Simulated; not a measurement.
# C2H8AlClSe: a spread of methods and bases, part 2 of 2

Gaussian basis; the settings change from run to run. Earlier steps stand in the parts before.

### Step 9. PBEsol/def2-mTZVP

Set apart from the defaults: charge +1, multiplicity 2, D3(BJ) with three-body dispersion.

in.yaml

```yaml
crystal:
  periodic: [false, false, false]
  atoms:
    - {symbol: C, position_ang: [-1.878276, 0.405366, 0.283050]}
    - {symbol: Al, position_ang: [-0.157519, -0.170952, -0.444078]}
    - {symbol: C, position_ang: [0.783292, -1.781320, 0.141639]}
    - {symbol: Cl, position_ang: [0.230338, 0.432399, -2.469414]}
    - {symbol: Se, position_ang: [1.426807, 1.684599, 0.745859]}
    - {symbol: H, position_ang: [-1.912040, 0.333775, 1.374788]}
    - {symbol: H, position_ang: [-2.127460, 1.432662, 0.002341]}
    - {symbol: H, position_ang: [-2.681997, -0.230624, -0.103399]}
    - {symbol: H, position_ang: [1.820361, -1.808775, -0.204685]}
    - {symbol: H, position_ang: [0.292010, -2.672401, -0.263852]}
    - {symbol: H, position_ang: [0.786060, -1.886542, 1.231159]}
    - {symbol: H, position_ang: [2.534007, 1.452263, -0.190417]}
    - {symbol: H, position_ang: [0.904716, 2.774749, -0.088092]}
basis:
  gaussian: {orbitals: def2-mTZVP}
total_charge: 1
magnetization: {spin_polarized: true, initial_magnetization: 1}
hamiltonian: {xc: {name: PBEsol}, dispersion: d3bjatm}
output: {forces: true}
```

Run with:

```bash
$ dft run in.yaml --threads 4 --pin off --events-out ev --progress --plain --max-ram 11315MiB
```

Log, cut to the lines that bear on the results:

```text
Functional definition: PBEsol
  name "PBEsol"
  cite "Perdew et al., Phys. Rev. Lett. 100, 136406 (2008) doi:10.1103/PhysRevLett.100.136406"
  cite "Perdew, Burke & Ernzerhof, Phys. Rev. Lett. 77, 3865 (1996) doi:10.1103/PhysRevLett.77.3865"
  parent pbesol
[...]
1550 factors; their error is unknown
[...]
mean field -86560.42909645 eV, -3181.0370965285 hartree, gradient 3.8e-8 eV, S^2 0.752612; 6 other end points of the search recorded, 0 dependent functions left out
[...]
reference -86560.42914452 eV, -3181.0370982950 hartree; 42, 41 occupied and 100, 101 virtual orbitals, 1550 factors
Total energy: -86560.58892739 eV, -3181.0429702069 hartree
Atom 0 at    -1.878276     0.405366     0.283050 Å, force    -1.436197     0.056848     0.479462 eV/Å
Atom 1 at    -0.157519    -0.170952    -0.444078 Å, force     1.039346     1.203809    -0.373339 eV/Å
[...]
Atom 3 at     0.230338     0.432399    -2.469414 Å, force    -0.199247    -0.247269     0.138435 eV/Å
Atom 4 at     1.426807     1.684599     0.745859 Å, force    -0.334991    -0.420762     0.492066 eV/Å
Atom 5 at    -1.912040     0.333775     1.374788 Å, force     0.416311    -0.165585     0.301079 eV/Å
Atom 6 at    -2.127460     1.432662     0.002341 Å, force     0.367508     0.335568    -0.323766 eV/Å
Atom 7 at    -2.681997    -0.230624    -0.103399 Å, force    -0.017613    -0.369860    -0.288708 eV/Å
Atom 8 at     1.820361    -1.808775    -0.204685 Å, force     0.241332     0.441536    -0.320471 eV/Å
Atom 9 at     0.292010    -2.672401    -0.263852 Å, force    -0.353302    -0.090031    -0.255091 eV/Å
Atom 10 at     0.786060    -1.886542     1.231159 Å, force    -0.223512     0.349764     0.337323 eV/Å
Atom 11 at     2.534007     1.452263    -0.190417 Å, force     0.323371    -0.037010    -0.286681 eV/Å
Atom 12 at     0.904716     2.774749    -0.088092 Å, force    -0.116484     0.333534    -0.251731 eV/Å
Dipole moment:    -0.275498    -0.337049     0.335012 e Å
```

Run time: 19 s. Hardware: 4 threads of Arm Neoverse V2, shared host; peak memory 0.43 GiB.

Largest force 1.634 eV/Å, ⟨S²⟩ 0.753.

### Step 10. PBEsol/cc-pVDZ

This run has D3(BJ) dispersion.

Changes to in.yaml since step 9:

```diff
@@ -17,6 +17,4 @@
 basis:
-  gaussian: {orbitals: def2-mTZVP}
-total_charge: 1
-magnetization: {spin_polarized: true, initial_magnetization: 1}
-hamiltonian: {xc: {name: PBEsol}, dispersion: d3bjatm}
+  gaussian: {orbitals: cc-pVDZ}
+hamiltonian: {xc: {name: PBEsol}, dispersion: d3bj}
 output: {forces: true}
```

Launched as before.

Log, cut to the lines that bear on the results:

```text
Functional definition: PBEsol
  name "PBEsol"
  cite "Perdew et al., Phys. Rev. Lett. 100, 136406 (2008) doi:10.1103/PhysRevLett.100.136406"
  cite "Perdew, Burke & Ernzerhof, Phys. Rev. Lett. 77, 3865 (1996) doi:10.1103/PhysRevLett.77.3865"
  parent pbesol
[...]
1725 factors; their error is unknown
[...]
mean field -86567.66409058 eV, -3181.3029776585 hartree, gradient 1.8e-5 eV, S^2 0.000000; 0 other end points of the search recorded, 0 dependent functions left out
[...]
reference -86567.66413280 eV, -3181.3029792103 hartree; 42, 42 occupied and 89, 89 virtual orbitals, 1725 factors
Total energy: -86567.82511135 eV, -3181.3088950627 hartree
Atom 0 at    -1.878276     0.405366     0.283050 Å, force     0.403098    -0.050251    -0.133520 eV/Å
Atom 1 at    -0.157519    -0.170952    -0.444078 Å, force    -0.056456    -0.088407     0.310000 eV/Å
[...]
Atom 3 at     0.230338     0.432399    -2.469414 Å, force     0.101012     0.153558    -0.470708 eV/Å
Atom 4 at     1.426807     1.684599     0.745859 Å, force    -0.157064    -0.235769     0.555815 eV/Å
Atom 5 at    -1.912040     0.333775     1.374788 Å, force    -0.013699    -0.055329     0.621914 eV/Å
Atom 6 at    -2.127460     1.432662     0.002341 Å, force    -0.148536     0.586551    -0.172518 eV/Å
Atom 7 at    -2.681997    -0.230624    -0.103399 Å, force    -0.443154    -0.372884    -0.230744 eV/Å
Atom 8 at     1.820361    -1.808775    -0.204685 Å, force     0.592672    -0.021122    -0.210375 eV/Å
Atom 9 at     0.292010    -2.672401    -0.263852 Å, force    -0.293578    -0.494453    -0.240068 eV/Å
Atom 10 at     0.786060    -1.886542     1.231159 Å, force    -0.013614    -0.057223     0.621707 eV/Å
Atom 11 at     2.534007     1.452263    -0.190417 Å, force     0.290109    -0.047825    -0.286554 eV/Å
Atom 12 at     0.904716     2.774749    -0.088092 Å, force    -0.126050     0.291424    -0.260168 eV/Å
Dipole moment:     0.341723     0.385374     0.530576 e Å
```

It took 2 s on 4 threads of Arm Neoverse V2, shared host.

Largest force 0.629 eV/Å, dipole 3.55 D.

### Step 11. All runs side by side

```
               level  charge  multiplicity               geometry  functions  energy (eV)     time
         HSE06/6-31G       0             3                relaxed         89   -86639.917     17 s
r2SCAN50/def2-mTZVPP       0             1                relaxed        163   -86673.057    4.7 s
  revPBE0/def2-TZVPD      -1             2                relaxed        292   -86669.182  1.7 min
wB97M-V/x2c-TZVPPall      -1             2                 shaken        306   -87487.302    3 min
  r2SCAN0/def2-mTZVP       0             3                relaxed        142   -86667.955     21 s
 LC-wPBE/aug-cc-pVTZ       0             3                 shaken        435   -87297.775  2.3 min
      B2PLYP/cc-pVDZ       0             3  relaxed, point charge        131   -86649.100     16 s
   PBEsol/def2-mTZVP       1             2                relaxed        142   -86560.589     19 s
      PBEsol/cc-pVDZ       0             1                relaxed        131   -86567.825      2 s
```

### Step 12. Summary of results

What follows sums up all 2 parts.

```
                                         quantity                        value
                                             runs                            9
                                         quickest          PBEsol/cc-pVDZ, 2 s
                                          slowest  wB97M-V/x2c-TZVPPall, 3 min
spread of total energies, same state and geometry                     105.2 eV
                  dipole, same state and geometry               3.55 to 3.63 D
```

wB97M-V/x2c-TZVPPall took 88 times as long as PBEsol/cc-pVDZ. The jobs differ in tasks and options as well as level. At the PBE0-D4/def2-TZVP geometry and in the same state, the sound runs without point charges leave forces up to 0.63 eV/Å (PBEsol/cc-pVDZ).
